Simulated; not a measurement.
# The gallium atom (doublet): density functionals in def2-SVP, part 2 of 2

Gaussian basis; def2-SVP, all electrons in the functionals, frozen cores in the correlation of double hybrids and RPA. Earlier steps stand in the parts before.

## 15. wB97M-V (unrestricted)

in.yaml reads:

```yaml
crystal:
  periodic: [false, false, false]
  atoms:
    - {symbol: Ga, position_ang: [0.000000, 0.000000, 0.000000]}
basis:
  gaussian: {orbitals: def2-SVP}
magnetization: {spin_polarized: true, initial_magnetization: 1}
hamiltonian: {xc: {name: wB97M-V}}
output: {orbitals: {seedname: orbitals}}
```

Run with:

```console
$ dft run in.yaml --threads 1 --pin off --events-out ev --progress --plain --max-ram 2393MiB
```

Standard output:

```text
Functional definition: wB97M-V
  name "wB97M-V"
  cite "Mardirossian & Head-Gordon, J. Chem. Phys. 144, 214110 (2016) doi:10.1063/1.4952647"
  cite "Becke, J. Chem. Phys. 107, 8554 (1997) doi:10.1063/1.475007"
  cite "Vydrov & Van Voorhis, J. Chem. Phys. 133, 244103 (2010) doi:10.1063/1.3521275"
  # Of w^i u^j: cxij and so on, Table III.
  parameter omega = 0.3/bohr
  parameter cx = 0.15
  parameter cx01 = 1.007
  parameter cx10 = 0.259
  parameter css00 = 0.443
  parameter css04 = -1.437
  parameter css10 = -4.535
  parameter css20 = -3.390
  parameter css43 = 4.278
  parameter cos00 = 1.000
  parameter cos10 = 1.358
  parameter cos20 = 2.924
  parameter cos21 = -8.812
  parameter cos60 = -1.390
  parameter cos61 = 9.142
  parameter b = 6.0
  parameter c = 0.01
  gx(w, u) = 1 - cx + cx01*u + cx10*w
  gss(w, u) = css00 + css04*u^4 + css10*w + css20*w^2 + css43*w^4*u^3
  gos(w, u) = cos00 + cos10*w + (cos20 + cos21*u)*w^2 + (cos60 + cos61*u)*w^6
  exchange = spin_sum(e_x_unif_sr(omega)*gx(b97_w, b97_u_x)) + cx*exact_x_sr(omega) + exact_x_lr(omega)
  correlation = spin_sum(e_c_pw_mod_same_spin*gss(b97_w, b97_u_same))
      + integral(e_c_pw_mod_opposite_spin*gos(b97_w_opposite, b97_u_opposite)) + vv10(b, c)
221 factors; integrals over basis functions are off by at most 5.4e-4 eV
55 factors; integrals over basis functions are off by at most 1.0e-4 eV
mean field evaluation 1: about -52367.0873 eV, gradient 6.4e0 eV
mean field evaluation 2: about -52367.1412 eV, gradient 6.0e0 eV
mean field evaluation 4: about -52367.2095 eV, gradient 3.6e-2 eV
mean field evaluation 8: about -52367.2093 eV, gradient 9.9e-4 eV
mean field -52367.20925518 eV, -1924.4594443586 hartree, gradient 1.2e-5 eV, S^2 0.752106; 0 other end points of the search recorded, 0 dependent functions left out
reference -52367.20928017 eV, -1924.4594452768 hartree; 16, 15 occupied and 16, 17 virtual orbitals, 221 factors
Total energy: -52367.20928017 eV, -1924.4594452768 hartree
```

It took 1.6 s on 1 thread of Arm Neoverse V2, shared host.

From the report: ⟨S²⟩ of the determinant 0.752 (pure doublet: 0.75).

## 16. HSE06 (unrestricted)

Edit in.yaml of step 15 so:

```diff
@@ -7,3 +7,2 @@
 magnetization: {spin_polarized: true, initial_magnetization: 1}
-hamiltonian: {xc: {name: wB97M-V}}
-output: {orbitals: {seedname: orbitals}}
+hamiltonian: {xc: {name: HSE06}}
```

Same command.

Standard output:

```text
Functional definition: HSE06
  name "HSE06"
  cite "Heyd, Scuseria & Ernzerhof, J. Chem. Phys. 118, 8207 (2003) doi:10.1063/1.1564060"
  cite "Krukau, Vydrov, Izmaylov & Scuseria, J. Chem. Phys. 125, 224106 (2006) doi:10.1063/1.2404663"
  cite "Heyd & Scuseria, J. Chem. Phys. 120, 7274 (2004) doi:10.1063/1.1668634"
  cite "Ernzerhof & Perdew, J. Chem. Phys. 109, 3313 (1998) doi:10.1063/1.476928"
  cite "Perdew, Burke & Ernzerhof, Phys. Rev. Lett. 77, 3865 (1996) doi:10.1103/PhysRevLett.77.3865"
  parent pbe
  parameter a = 0.25
  parameter omega = 0.11/bohr
  # The whole range is PBE's own exchange, as in plane waves. The composition of these papers is wPBEh.
  exchange = pbe_x - a*pbe_x_sr(omega) + a*exact_x_sr(omega)
  correlation = pbe_c
221 factors; integrals over basis functions are off by at most 5.4e-4 eV
29 factors; integrals over basis functions are off by at most 8.4e-7 eV
mean field evaluation 1: about -52362.9113 eV, gradient 6.6e0 eV
mean field evaluation 2: about -52362.9122 eV, gradient 7.4e0 eV
mean field evaluation 4: about -52363.0132 eV, gradient 5.7e-2 eV
mean field evaluation 8: about -52363.0132 eV, gradient 1.8e-4 eV
mean field evaluation 16: about -52363.0132 eV, gradient 6.1e-5 eV
mean field evaluation 32: about -52363.0132 eV, gradient 6.1e-5 eV
mean field -52363.01319924 eV, -1924.3052421469 hartree, gradient 1.2e-5 eV, S^2 0.753056; 4 other end points of the search recorded, 0 dependent functions left out
reference -52363.01322343 eV, -1924.3052430358 hartree; 16, 15 occupied and 16, 17 virtual orbitals, 221 factors
Total energy: -52363.01322343 eV, -1924.3052430358 hartree
```

Wall time 1.1 s (1 thread of Arm Neoverse V2, shared host).

From the report: ⟨S²⟩ of the determinant 0.753 (pure doublet: 0.75).

## 17. B2PLYP (unrestricted)

Edit in.yaml of step 16 so:

```diff
@@ -7,2 +7,3 @@
 magnetization: {spin_polarized: true, initial_magnetization: 1}
-hamiltonian: {xc: {name: HSE06}}
+hamiltonian: {xc: {name: B2PLYP}}
+correlation: {electrons: outside_noble_gas}
```

Launched as before.

Standard output:

```text
Functional definition: B2PLYP
  name "B2PLYP"
  cite "Grimme, J. Chem. Phys. 124, 034108 (2006) doi:10.1063/1.2148954"
  cite "Becke, Phys. Rev. A 38, 3098 (1988) doi:10.1103/PhysRevA.38.3098"
  cite "Lee, Yang & Parr, Phys. Rev. B 37, 785 (1988) doi:10.1103/PhysRevB.37.785"
  parameter a = 0.53
  parameter c = 0.27
  exchange = (1 - a)*b88_x + a*exact_x
  correlation = (1 - c)*lyp_c + c*(mp2_os + mp2_ss)
221 factors; integrals over basis functions are off by at most 5.4e-4 eV
mean field evaluation 1: about -52358.3100 eV, gradient 4.0e0 eV
mean field evaluation 2: about -52358.3100 eV, gradient 4.0e0 eV
mean field evaluation 4: about -52358.3841 eV, gradient 4.0e-1 eV
mean field evaluation 8: about -52358.3848 eV, gradient 5.0e-4 eV
mean field evaluation 16: about -52358.3848 eV, gradient 6.8e-6 eV
mean field -52358.38482920 eV, -1924.1351526852 hartree, gradient 6.8e-6 eV, S^2 0.753970; 0 other end points of the search recorded, 0 dependent functions left out
14 core orbitals not correlated: weight in the atoms' cores, before any rotation towards them, 1.000 or more for the frozen orbitals, at most 0.000 for the correlated occupied ones
reference -52358.38491935 eV, -1924.1351559980 hartree; 2, 1 occupied and 16, 17 virtual orbitals, 221 factors
second order -1.04808528 eV of doubles, -0.00000000 eV of singles
Total energy: -52358.66790237 eV, -1924.1455554324 hartree
```

Run time: 0.45 s. Hardware: 1 thread of Arm Neoverse V2, shared host.

From the report: ⟨S²⟩ of the determinant 0.754 (pure doublet: 0.75).

## 18. PBE-QIDH (unrestricted)

Edit in.yaml of step 17 so:

```diff
@@ -7,3 +7,3 @@
 magnetization: {spin_polarized: true, initial_magnetization: 1}
-hamiltonian: {xc: {name: B2PLYP}}
+hamiltonian: {xc: {name: PBE-QIDH}}
 correlation: {electrons: outside_noble_gas}
```

The command is unchanged.

Standard output:

```text
Functional definition: PBE-QIDH
  name "PBE-QIDH"
  cite "Brémond, Sancho-García, Pérez-Jiménez & Adamo, J. Chem. Phys. 141, 031101 (2014) doi:10.1063/1.4890314"
  cite "Perdew, Burke & Ernzerhof, Phys. Rev. Lett. 77, 3865 (1996) doi:10.1103/PhysRevLett.77.3865"
  parameter a = 3^(-1/3)
  parameter c = 1/3
  exchange = (1 - a)*pbe_x + a*exact_x
  correlation = (1 - c)*pbe_c + c*(mp2_os + mp2_ss)
221 factors; integrals over basis functions are off by at most 5.4e-4 eV
mean field evaluation 1: about -52351.6787 eV, gradient 2.5e0 eV
mean field evaluation 2: about -52351.6788 eV, gradient 2.5e0 eV
mean field evaluation 4: about -52351.7662 eV, gradient 6.4e-1 eV
mean field evaluation 8: about -52351.7687 eV, gradient 1.1e-3 eV
mean field evaluation 16: about -52351.7687 eV, gradient 1.3e-5 eV
mean field -52351.76867513 eV, -1923.8920135077 hartree, gradient 1.2e-6 eV, S^2 0.755896; 0 other end points of the search recorded, 0 dependent functions left out
14 core orbitals not correlated: weight in the atoms' cores, before any rotation towards them, 1.000 or more for the frozen orbitals, at most 0.000 for the correlated occupied ones
reference -52351.76868233 eV, -1923.8920137723 hartree; 2, 1 occupied and 16, 17 virtual orbitals, 221 factors
second order -0.94631320 eV of doubles, -0.00000000 eV of singles
Total energy: -52352.08412006 eV, -1923.9036058952 hartree
```

Wall time 0.48 s (1 thread of Arm Neoverse V2, shared host).

From the report: ⟨S²⟩ of the determinant 0.756 (pure doublet: 0.75).

## 19. Side by side

```tsv
functional	energy (eV)	⟨S²⟩	time
SPW92	-52287.2286	0.751	0.45 s
PBE	-52361.9971	0.752	0.69 s
BLYP	-52372.0881	0.751	0.93 s
revPBE	-52366.2373	0.752	0.6 s
r2SCAN	-52369.5939	0.755	2.3 s
B97M-V	-52359.8368	0.752	2.8 s
PBE0	-52363.0207	0.753	0.39 s
B3LYP	-52371.4013	0.752	0.6 s
r2SCANh	-52369.3095	0.755	2.4 s
r2SCAN0	-52368.8960	0.755	0.96 s
BHLYP	-52369.3611	0.753	0.39 s
CAM-B3LYP	-52373.1429	0.753	0.48 s
wB97X-V	-52364.9259	0.753	1.3 s
wB97M-V	-52367.2093	0.752	1.6 s
HSE06	-52363.0132	0.753	1.1 s
B2PLYP	-52358.6679	0.754	0.45 s
PBE-QIDH	-52352.0841	0.756	0.48 s
```

Orbital levels of the runs that wrote orbitals: PBE HOMO -2.88, LUMO -2.63 eV; PBE0 HOMO -3.75, LUMO -1.85 eV; wB97M-V HOMO -5.41, LUMO 0.02 eV.

## 20. Outcome

This closing draws on all 2 parts.

| quantity | value |
| --- | --- |
| spread of total energies | 85.9 eV |
| quickest, slowest | PBE0 0.39 s, B97M-V 2.8 s |

Total energies of different functionals can't be ranked; only differences within one functional count. These atomic energies are the zero for atomisation energies at the same level.
